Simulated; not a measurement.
**ScB2: energies, forces and stress near the listed structure**

Aim: see how energy, forces, stress and gap of ScB2 answer to moves of single atoms, random distortions, further strains and shifts, other functionals. Nothing is relaxed unless a step says so.

Program: an electronic-structure code. Level of theory: DFT PBEsol, scalar-relativistic, plane waves, PAW. These are calculated values, not measurements.

1 further run of the same task is left out (set aside as unsound or not needed).

### Step 1. Starting point

The structure is hexagonal, space group P6/mmm (No. 191). Conventional cell: a = 3.150 Å, b = 3.150 Å, c = 3.520 Å, α = 90.00°, β = 90.00°, γ = 120.00°. Sc (site symmetry 6/mmm) is surrounded by 12 B at 2.53 Å. Around B (site symmetry -6m2) lie 3 B at 1.82 Å and 6 Sc at 2.53 Å.

As a file:

```
CELL_PARAMETERS angstrom
3.15000 0.00000 0.00000
-1.57500 2.72798 0.00000
0.00000 0.00000 3.52000
ATOMIC_POSITIONS crystal
Sc 0.00000 0.00000 0.00000
B 0.33333 0.66667 0.50000
B 0.66667 0.33333 0.50000
```

The structure comes from the Crystallography Open Database.

### Step 2. Random moves and strain, cell strained

What differs from the listed cell: strain xx, yy, zz, yz, xz, xy = +0.5, +0.3, +0.4, +2.2, -3.0, +0.3 %; atoms moved by 0.15 Å root mean square, at most 0.18 Å.

input.yaml reads:

```yaml
crystal:
  lattice:
    - [3.1659704905, 0.0091035, -0.0944999997]
    - [-1.575101383, 2.7316394835, 0.108520431]
    - [-0.1056, 0.0790592, 3.534608]
  atoms:
    - { symbol: Sc, position: [-0.0135367914, -0.0106672336, -0.0472585227] }
    - { symbol: B, position: [0.3251377616, 0.6756659995, 0.5505227273] }
    - { symbol: B, position: [0.688397197, 0.3349975684, 0.4967357955] }
basis:
  ecutwfc: 420
kpoints:
  mp_grid: { grid: [14, 14, 10] }
hamiltonian:
  xc: pbesol
scf:
  occupations: { method: gaussian, width: 0.1 }
output:
  forces: true
  stress: true
  eigenvalues: true
```

The log of the run (excerpt; [...] marks lines left out):

```text
Warning: RAYON_NUM_THREADS=1 ignored (pool sized by the plan → 1); use --threads N
[...]
Pseudopotentials: kind: paw
Pseudopotential: Sc, paw, valence charge 11, recommended cutoff 420 eV (normal), Sc.paw
Pseudopotential: B, paw, valence charge 3, recommended cutoff 420 eV (normal), B.paw
Functional definition: PBEsol
[...]
Crystal: 3 atoms, lattice volume = 30.576 Å³
Basis set: ecut = 420 eV, 591 PW (Γ), exchange–correlation on 48×48×48 points (8 copies of the dense FFT grid, shifted against one another)
Bands: 13, of which v1, the nominal top of the filled ones, is band 9 counted from 1 (8 counted from 0)
Symmetry: 1 space group operations
Space group: P1 (ITA 1), of the structure as read, at distance tolerance 3.1e-5 Å
k-points: 984 of 1960 (time reversal used)
[...]
SCF iter   1: F=—  HF=-2418.783831 eV  |F-HF|=—  |Δ(HF+E_count)|=         —  Δρ=4.74e-3  dr2=6.85e-3  ethr=1.77e-3  ⟨swp⟩=4.2  Hψ=61705  notcnv=0
[...]
SCF iter   6: F=-2418.781091 eV  HF=-2418.781091 eV  |F-HF|=5.44e-8  |Δ(HF+E_count)|=   3.84e-7  Δρ=1.24e-5  dr2=7.03e-8  ethr=5.88e-10  ⟨swp⟩=3.7  Hψ=49909  notcnv=0
[...]
SCF converged after 6 iterations
Free energy (F): -2418.781091 eV
[...]
E sigma→0 (E₀):  -2418.779055 eV
Entropy (-TS):   -0.004073 eV (-1.358 meV/atom)
Fermi energy:    11.829607 eV
[...]
--- Forces (eV/Å), atoms counted from 1 ---
  atom   1  Sc     1.01699461    -0.01609657     2.36511414
  atom   2  B      0.61198511    -0.08183625    -2.46148999
  atom   3  B     -1.62893630     0.09791784     0.09649697
[...]
--- Stress (GPa, compression-positive) ---
        0.983064      -2.707881      12.508877
       -2.707881       0.145591      -6.248125
       12.508875      -6.248125       0.429718
  P = ⅓ Tr σ = 0.5195 GPa (5.195 kbar)
--- Band table (eV; the first three rows and the last of 984) ---
  k-point 0: bands = ["-36.1655", "-15.0424", "-14.7090", "-14.6840", "0.3220", "9.6253", "10.1489", "11.1996", "12.1768", "15.1541", "15.5367", "16.6814", "17.0860"]
[...]
```

It took 26 s on 1 thread of an Arm CPU, shared host; peak memory 0.73 GiB.

### Step 3. A single atom displaced

What differs from the listed cell: atom 1 (Sc) moved by 0.23 Å.

input.yaml reads:

```yaml
crystal:
  lattice:
    - [3.1499999905, 0.0, 0.0]
    - [-1.5749999953, 2.7279800137, 0.0]
    - [0.0, 0.0, 3.52]
  atoms:
    - { symbol: Sc, position: [0.0412393051, 0.0824786101, 0.0] }
    - { symbol: B, position: [0.3333333333, 0.6666666667, 0.5] }
    - { symbol: B, position: [0.6666666667, 0.3333333333, 0.5] }
basis:
  ecutwfc: 420
kpoints:
  mp_grid: { grid: [15, 15, 10] }
hamiltonian:
  xc: pbesol
scf:
  occupations: { method: gaussian, width: 0.1 }
output:
  forces: true
  stress: true
  eigenvalues: true
```

The log of the run (excerpt; [...] marks lines left out):

```text
Warning: RAYON_NUM_THREADS=1 ignored (pool sized by the plan → 1); use --threads N
[...]
[... 4 set-up lines as earlier in the session ...]
[...]
Crystal: 3 atoms, lattice volume = 30.248 Å³
Basis set: ecut = 420 eV, 563 PW (Γ), exchange–correlation on 48×48×48 points (8 copies of the dense FFT grid, shifted against one another)
Bands: 13, of which v1, the nominal top of the filled ones, is band 9 counted from 1 (8 counted from 0)
Symmetry: 4 space group operations
Space group: Amm2 (ITA 38), of the structure as read, at distance tolerance 3.1e-5 Å
k-points: 384 of 2250 (time reversal used)
[...]
SCF iter   1: F=—  HF=-2419.159431 eV  |F-HF|=—  |Δ(HF+E_count)|=         —  Δρ=3.84e-3  dr2=4.17e-3  ethr=1.77e-3  ⟨swp⟩=4.2  Hψ=24237  notcnv=0
[...]
SCF iter   6: F=-2419.157500 eV  HF=-2419.157500 eV  |F-HF|=4.65e-10  |Δ(HF+E_count)|=   8.80e-9  Δρ=1.90e-6  dr2=7.89e-10  ethr=3.90e-10  ⟨swp⟩=2.8  Hψ=18631  notcnv=0
[...]
SCF converged after 6 iterations
Free energy (F): -2419.157500 eV
[...]
E sigma→0 (E₀):  -2419.155091 eV
Entropy (-TS):   -0.004818 eV (-1.606 meV/atom)
Fermi energy:    12.047101 eV
[...]
--- Forces (eV/Å), atoms counted from 1 ---
  atom   1  Sc     0.00000000    -1.91196795     0.00000000
  atom   2  B     -0.00000000     1.08529869     0.00000000
  atom   3  B     -0.00000000     0.82666792     0.00000000
[...]
--- Stress (GPa, compression-positive) ---
       -3.917998       0.000000       0.000000
        0.000000      -4.462806      -0.000000
        0.000000      -0.000000       0.775488
  P = ⅓ Tr σ = -2.5351 GPa (-25.351 kbar)
--- Band table (eV; the first three rows and the last of 384) ---
  k-point 0: bands = ["-36.0689", "-14.9120", "-14.5994", "-14.5717", "0.3772", "10.3687", "11.0926", "11.1405", "11.4411", "15.9764", "16.0101", "16.0404", "16.5189"]
[...]
```

Run time: 10 s. Hardware: 1 thread of an Arm CPU, shared host; peak memory 0.46 GiB.

Sizes of the forces (eV/Å): Sc1 1.91, B2 1.09, B3 0.83.

### Step 4. One atom moved

What differs from the listed cell: atom 1 (Sc) moved by 0.04 Å.

Edit input.yaml of step 3 so:

```diff
@@ -6,3 +6,3 @@
   atoms:
-    - { symbol: Sc, position: [0.0412393051, 0.0824786101, 0.0] }
+    - { symbol: Sc, position: [0.0, 0.0, 0.0127840909] }
     - { symbol: B, position: [0.3333333333, 0.6666666667, 0.5] }
@@ -21 +21,2 @@
   eigenvalues: true
+  populations: true
```

The log of the run (excerpt; [...] marks lines left out):

```text
Warning: RAYON_NUM_THREADS=1 ignored (pool sized by the plan → 1); use --threads N
[...]
[... 4 set-up lines as earlier in the session ...]
[...]
Crystal: 3 atoms, lattice volume = 30.248 Å³
Basis set: ecut = 420 eV, 563 PW (Γ), exchange–correlation on 48×48×48 points (8 copies of the dense FFT grid, shifted against one another)
Bands: 13, of which v1, the nominal top of the filled ones, is band 9 counted from 1 (8 counted from 0)
Symmetry: 12 space group operations
Space group: P6mm (ITA 183), of the structure as read, at distance tolerance 3.1e-5 Å
k-points: 162 of 2250 (time reversal used)
[...]
SCF converged after 6 iterations
Free energy (F): -2419.371288 eV
[...]
E sigma→0 (E₀):  -2419.369399 eV
Entropy (-TS):   -0.003777 eV (-1.259 meV/atom)
Fermi energy:    11.957128 eV
[...]
--- Forces (eV/Å), atoms counted from 1 ---
  atom   1  Sc     0.00000000    -0.00000000    -0.40864797
  atom   2  B     -0.00000000    -0.00000000     0.20432600
  atom   3  B      0.00000000     0.00000000     0.20432600
[...]
--- Stress (GPa, compression-positive) ---
       -4.671627      -0.000000       0.000000
       -0.000000      -4.671627       0.000000
        0.000000       0.000000      -4.720850
  P = ⅓ Tr σ = -4.6880 GPa (-46.880 kbar)
--- Band table (eV; the first three rows and the last of 162) ---
  k-point 0: bands = ["-36.0911", "-14.9209", "-14.6025", "-14.6025", "0.3793", "10.3534", "11.0566", "11.0566", "11.5329", "16.0137", "16.0137", "16.8121", "16.8121"]
[...]
--- Löwdin populations: 3 sites ---
  site symbol       q [e]
     0     Sc     10.1192
     1      B      3.4260
     2      B      3.4260
  spilling = 0.001696 (of n_electrons = 17.000000)
```

Wall time 6.2 s (1 thread of an Arm CPU, shared host); peak memory 0.35 GiB.

Site by site:

```
atom  Löwdin electrons
 Sc1             10.12
  B2              3.43
  B3              3.43
```

Sizes of the forces (eV/Å): Sc1 0.41, B2 0.20, B3 0.20.

### Step 5. A single atom displaced

What differs from the listed cell: atom 3 (B) moved by 0.15 Å.

Edit input.yaml of step 4 so:

```diff
@@ -6,5 +6,5 @@
   atoms:
-    - { symbol: Sc, position: [0.0, 0.0, 0.0127840909] }
+    - { symbol: Sc, position: [0.0, 0.0, 0.0] }
     - { symbol: B, position: [0.3333333333, 0.6666666667, 0.5] }
-    - { symbol: B, position: [0.6666666667, 0.3333333333, 0.5] }
+    - { symbol: B, position: [0.7142857144, 0.3333333333, 0.5] }
 basis:
```

The log of the run (excerpt; [...] marks lines left out):

```text
Warning: RAYON_NUM_THREADS=1 ignored (pool sized by the plan → 1); use --threads N
[...]
[... 4 set-up lines as earlier in the session ...]
[...]
Crystal: 3 atoms, lattice volume = 30.248 Å³
Basis set: ecut = 420 eV, 563 PW (Γ), exchange–correlation on 48×48×48 points (8 copies of the dense FFT grid, shifted against one another)
Bands: 13, of which v1, the nominal top of the filled ones, is band 9 counted from 1 (8 counted from 0)
Symmetry: 2 space group operations
Space group: Pm (ITA 6), of the structure as read, at distance tolerance 3.1e-5 Å
k-points: 678 of 2250 (time reversal used)
[...]
SCF converged after 6 iterations
Free energy (F): -2419.223752 eV
[...]
E sigma→0 (E₀):  -2419.221664 eV
Entropy (-TS):   -0.004176 eV (-1.392 meV/atom)
Fermi energy:    11.994385 eV
[...]
--- Forces (eV/Å), atoms counted from 1 ---
  atom   1  Sc     0.68703606    -0.05754694     0.00000000
  atom   2  B      1.44813024     0.37781187     0.00000000
  atom   3  B     -2.13516441    -0.32026698     0.00000000
[...]
--- Stress (GPa, compression-positive) ---
       -1.638995      -0.202305       0.000000
       -0.202305      -4.101024       0.000000
        0.000000       0.000000      -3.237471
  P = ⅓ Tr σ = -2.9925 GPa (-29.925 kbar)
--- Band table (eV; the first three rows and the last of 678) ---
  k-point 0: bands = ["-36.0698", "-14.9030", "-14.5937", "-14.5721", "0.3512", "10.3457", "10.4095", "11.4397", "11.7444", "15.9599", "16.1044", "16.4273", "16.9390"]
[...]
--- Löwdin populations: 3 sites ---
  site symbol       q [e]
     0     Sc     10.1266
     1      B      3.4210
     2      B      3.4225
  spilling = 0.001757 (of n_electrons = 17.000000)
```

Wall time 25 s (1 thread of an Arm CPU, shared host); peak memory 0.58 GiB.

Site by site:

```
atom  Löwdin electrons
 Sc1             10.13
  B2              3.42
  B3              3.42
```

### Step 6. A change within a subgroup

The change: strain xx, yy, zz, yz, xz, xy = +2.0, +2.0, -7.0, +0.0, +2.2, +1.3 %; atoms moved by 0.03 Å root mean square, at most 0.04 Å.

input.yaml reads:

```yaml
crystal:
  lattice:
    - [3.2144174903, 0.0412964999, 0.0689534998]
    - [-1.5714449272, 2.7607183326, -0.0346677085]
    - [0.0770528, -0.0002464, 3.2736352]
  atoms:
    - { symbol: Sc, position: [0.0, 0.0, 0.0] }
    - { symbol: B, position: [0.3213209932, 0.6630251764, 0.4957797331] }
    - { symbol: B, position: [0.6786790068, 0.3369748236, 0.5042202669] }
basis:
  ecutwfc: 420
kpoints:
  mp_grid: { grid: [14, 14, 12] }
hamiltonian:
  xc: pbesol
scf:
  occupations: { method: gaussian, width: 0.1 }
output:
  forces: true
  stress: true
  eigenvalues: true
```

The log of the run (excerpt; [...] marks lines left out):

```text
Warning: RAYON_NUM_THREADS=1 ignored (pool sized by the plan → 1); use --threads N
[...]
[... 4 set-up lines as earlier in the session ...]
[...]
Crystal: 3 atoms, lattice volume = 29.248 Å³
Basis set: ecut = 420 eV, 585 PW (Γ), exchange–correlation on 48×48×48 points (8 copies of the dense FFT grid, shifted against one another)
Bands: 13, of which v1, the nominal top of the filled ones, is band 9 counted from 1 (8 counted from 0)
[... 1 set-up line as earlier in the session ...]
Space group: P-1 (ITA 2), of the structure as read, at distance tolerance 3.1e-5 Å
k-points: 1180 of 2352
[...]
SCF iter   1: F=—  HF=-2419.133999 eV  |F-HF|=—  |Δ(HF+E_count)|=         —  Δρ=4.18e-3  dr2=3.69e-3  ethr=1.77e-3  ⟨swp⟩=4.2  Hψ=73201  notcnv=0
[...]
SCF iter   6: F=-2419.132214 eV  HF=-2419.132214 eV  |F-HF|=1.04e-10  |Δ(HF+E_count)|=  7.65e-10  Δρ=6.76e-7  dr2=1.52e-10  ethr=1.65e-11  ⟨swp⟩=2.7  Hψ=47448  notcnv=0
[...]
SCF converged after 6 iterations
Free energy (F): -2419.132214 eV
[...]
E sigma→0 (E₀):  -2419.130073 eV
Entropy (-TS):   -0.004282 eV (-1.427 meV/atom)
Fermi energy:    12.390473 eV
[...]
--- Forces (eV/Å), atoms counted from 1 ---
  atom   1  Sc     0.00000000     0.00000000     0.00000000
  atom   2  B      0.81705872     0.20853086     0.16923838
  atom   3  B     -0.81705872    -0.20853086    -0.16923838
[...]
--- Stress (GPa, compression-positive) ---
      -10.184514      -7.218219      -9.658265
       -7.218219      -9.197075       0.547617
       -9.658265       0.547617      21.335597
  P = ⅓ Tr σ = 0.6513 GPa (6.513 kbar)
--- Band table (eV; the first three rows and the last of 1180) ---
  k-point 0: bands = ["-35.3354", "-14.1462", "-13.9093", "-13.9031", "0.7965", "10.5148", "11.2860", "11.7763", "12.2543", "16.6224", "16.6554", "17.8919", "17.9249"]
[...]
```

It took 19 s on 1 thread of an Arm CPU, shared host; peak memory 0.68 GiB.

Sizes of the forces (eV/Å): Sc1 0.00, B2 0.86, B3 0.86.

### Step 7. Functional and cell changed: LDA

What differs from the listed cell: strain xx, yy, zz, yz, xz, xy = +2.5, +2.5, +2.5, +0.0, +0.0, +0.0 %.

input.yaml reads:

```yaml
crystal:
  lattice:
    - [3.2276789903, 0.0, 0.0]
    - [-1.6138394952, 2.7952520008, 0.0]
    - [0.0, 0.0, 3.6068032]
  atoms:
    - { symbol: Sc, position: [0.0, 0.0, 0.0] }
    - { symbol: B, position: [0.3333333333, 0.6666666667, 0.5] }
    - { symbol: B, position: [0.6666666667, 0.3333333333, 0.5] }
basis:
  ecutwfc: 420
kpoints:
  mp_grid: { grid: [15, 15, 12] }
hamiltonian:
  xc: lda
scf:
  occupations: { method: gaussian, width: 0.1 }
output:
  forces: true
  stress: true
  eigenvalues: true
```

The log of the run (excerpt; [...] marks lines left out):

```text
Warning: RAYON_NUM_THREADS=1 ignored (pool sized by the plan → 1); use --threads N
[...]
[... 3 set-up lines as earlier in the session ...]
Functional definition: SPW92
[...]
Crystal: 3 atoms, lattice volume = 32.541 Å³
Basis set: ecut = 420 eV, 649 PW (Γ)
Bands: 13, of which v1, the nominal top of the filled ones, is band 9 counted from 1 (8 counted from 0)
Symmetry: 24 space group operations
Space group: P6/mmm (ITA 191), of the structure as read, at distance tolerance 3.2e-5 Å
k-points: 189 of 2700
[...]
SCF iter   1: F=—  HF=-2391.049770 eV  |F-HF|=—  |Δ(HF+E_count)|=         —  Δρ=4.27e-3  dr2=2.87e-3  ethr=1.77e-3  ⟨swp⟩=4.2  Hψ=12015  notcnv=0
[...]
SCF iter   6: F=-2391.048866 eV  HF=-2391.048866 eV  |F-HF|=1.00e-11  |Δ(HF+E_count)|=   5.50e-9  Δρ=8.65e-7  dr2=1.02e-10  ethr=1.07e-10  ⟨swp⟩=2.6  Hψ=8024  notcnv=0
[...]
SCF converged after 6 iterations
Free energy (F): -2391.048866 eV
[...]
E sigma→0 (E₀):  -2391.046255 eV
Entropy (-TS):   -0.005224 eV (-1.741 meV/atom)
Fermi energy:    10.847912 eV
[...]
--- Forces (eV/Å), atoms counted from 1 ---
  atom   1  Sc     0.00000000     0.00000000     0.00000000
  atom   2  B     -0.00000000    -0.00000000     0.00000000
  atom   3  B      0.00000000     0.00000000     0.00000000
[...]
--- Stress (GPa, compression-positive) ---
      -21.806186      -0.000000       0.000000
       -0.000000     -21.806186       0.000000
        0.000000       0.000000     -18.746467
  P = ⅓ Tr σ = -20.7863 GPa (-207.863 kbar)
--- Band table (eV; the first three rows and the last of 189) ---
  k-point 0: bands = ["-37.2511", "-16.2392", "-15.9736", "-15.9736", "-0.2932", "9.2841", "9.9762", "9.9762", "10.4173", "14.5256", "14.5256", "15.2346", "15.2346"]
[...]
```

It took 3.4 s on 1 thread of an Arm CPU, shared host; peak memory 0.35 GiB.

### Step 8. All points side by side

```
step                                    case  energy (meV/atom)  pressure (GPa)  largest force (eV/Å)  gap on the mesh (eV)
                    listed cell, run earlier                  0            -4.8                  0.00                  0.00
   2  random moves and strain, cell strained            +199.1*             0.5                  2.57                  0.00
   3                 a single atom displaced             +73.7*            -2.5                  1.91                  0.00
   4                          one atom moved              +2.3*            -4.7                  0.41                  0.00
   5                 a single atom displaced             +51.5*            -3.0                  2.16                  0.00
   6              a change within a subgroup             +82.0*             0.7                  0.86                  0.00
   7        functional and cell changed: LDA                n/a           -20.8                  0.00                  0.00
```

Energies are counted from the listed cell, with the smearing taken to zero; a star marks another k mesh, which can shift energies by itself, so starred rows don't rank against the others. Other atoms or functionals have another zero of energy (n/a). A gap of 0.00 means none on the mesh at this level.

What this shows: The listed cell carries -4.8 GPa and forces up to 0.00 eV/Å at this level, so it is not this functional's equilibrium. The distorted cells of the listed formula and level show no gap on the mesh.

Hardware used for the timed runs behind this: one thread of Arm Neoverse V1 (where recorded). Some machines were shared, and the program was a development build.
